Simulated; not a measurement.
# Ca5Sn3: one candidate structure, part 3 of 3

Where does Ca5Sn3 go from the start given, structure listed in a database for this formula (I4/mcm, No. 140)?

DFT PBE, scalar-relativistic, plane waves, PAW. Earlier steps stand in the parts before.

### Step 4. A run with other settings

Input file input.yaml:

```yaml
crystal:
  lattice:
    - [-4.0800513373, 4.0800513373, 7.7421607991]
    - [4.0800513373, -4.0800513373, 7.7421607991]
    - [4.0800513373, 4.0800513373, -7.7421607991]
  atoms:
    - { symbol: Ca, position: [0.8179158601, 0.3179158601, 0.85040019] }
    - { symbol: Ca, position: [0.1820841399, 0.6820841399, 0.14959981] }
    - { symbol: Ca, position: [0.4675156701, 0.9675156701, 0.14959981] }
    - { symbol: Ca, position: [0.3179158601, 0.4675156701, 0.5] }
    - { symbol: Ca, position: [0.0324843299, 0.1820841399, 0.5] }
    - { symbol: Ca, position: [0.5324843299, 0.0324843299, 0.85040019] }
    - { symbol: Ca, position: [0.6820841399, 0.5324843299, 0.5] }
    - { symbol: Ca, position: [0.9675156701, 0.8179158601, 0.5] }
    - { symbol: Ca, position: [0.0, 0.0, 0.0] }
    - { symbol: Ca, position: [0.5, 0.5, 0.0] }
    - { symbol: Sn, position: [0.1255157572, 0.6255157572, 0.7510315145] }
    - { symbol: Sn, position: [0.8744842428, 0.3744842428, 0.2489684855] }
    - { symbol: Sn, position: [0.6255157572, 0.8744842428, 0.5] }
    - { symbol: Sn, position: [0.3744842428, 0.1255157572, 0.5] }
    - { symbol: Sn, position: [0.25, 0.25, 0.0] }
    - { symbol: Sn, position: [0.75, 0.75, 0.0] }
basis:
  ecutwfc: 420
kpoints:
  mp_grid: { grid: [8, 8, 8] }
hamiltonian:
  xc: pbe
  hubbard: { sites: [{ species: Ca, l: p, u_eff: -5.0 }] }
scf:
  occupations: { method: gaussian, width: 0.1 }
  max_iter: 100
output:
  forces: true
  eigenvalues: true
  stress: true
```

On the command line:

```sh
> dft run input.yaml --threads 4 --pin off --max-ram 10240MiB --backend cpu --events-out ev --progress --plain --runs-dir out
```

The log of the run, cut to the lines that bear on the results:

```text
Warning: RAYON_NUM_THREADS=4 ignored (pool sized by the plan → 4); use --threads N
Ca: projections on atomic orbitals take those of the free atom [Ne] 3s2 3p6 4s2, of charge +0.00 (hamiltonian.pseudopotentials.projection_atoms); the dataset's partial waves leave at most 2.9e-7 of an orbital's norm unspanned inside its sphere
[...]
  atom   5  Ca     0.07968823    -0.07968823    -0.23802592
  atom   6  Ca    -0.07968823    -0.07968823    -0.23802592
  atom   7  Ca    -0.07968823     0.07968823    -0.23802592
  atom   8  Ca    -0.07968823     0.07968823     0.23802592
[...]
--- Stress (GPa, compression-positive) ---
        0.320733       0.000000       0.000000
        0.000000       0.320733       0.000000
        0.000000       0.000000       0.096282
  P = ⅓ Tr σ = 0.2459 GPa (2.459 kbar)
--- Band table (eV; the first three rows and the last of 59) ---
[...]
Occupation matrices written to <dir>
```

Wall time 3.1 min (4 threads of Arm Neoverse N1, shared host); peak memory 4.9 GiB.

### Step 5. A look at that input

The program finished normally. Convergence says nothing about whether the input makes sense.

Look at the input: hamiltonian.hubbard.sites is [{species: Ca, l: p, u_eff: -5.0}]. A U of this value distorts the shell's occupations and the levels near the Fermi energy.

The way back: delete hamiltonian.hubbard.sites.

| run | ending | energy change | pressure (GPa) | gap (eV) | force (eV/Å) | cycles | time |
| --- | --- | --- | --- | --- | --- | --- | --- |
| step 3 | converged | 0 | 0.0 | 0.00 | 0.00 | - | 9.9 min |
| altered | converged | -1.54 eV/atom (U changed: no physical gain or loss) | 0.2 | 0.00 | 0.26 | 10 | 3.1 min |

Changing the Hubbard U moves the energy by -1.54 eV/atom, and the largest force goes from 0.00 to 0.26 eV/Å. The U term adds an energy of its own, so the shift says nothing about which run is better.

### Step 6. Results

The summary covers parts 1 to 3. Changes of volume or cell count from the first structure of part 1.

Formation energies count from the elements, computed with the same settings in runs not shown here.

```
                          quantity                                                                       value
               cell (conventional)  a = 8.160 Å, b = 8.160 Å, c = 15.484 Å, α = 90.00°, β = 90.00°, γ = 90.00°
                       space group                                                            I4/mcm (No. 140)
                            volume                                                               32.22 Å³/atom
                   gap on the mesh                                                                none (metal)
formation energy from the elements                                                              -0.650 eV/atom
```

**Reading.** The space group stayed I4/mcm, and from the first guess the volume went from 32.16 to 32.22 Å³/atom. With -0.65 eV/atom it lies under the elements, which doesn't yet make it stable against other compounds of them.
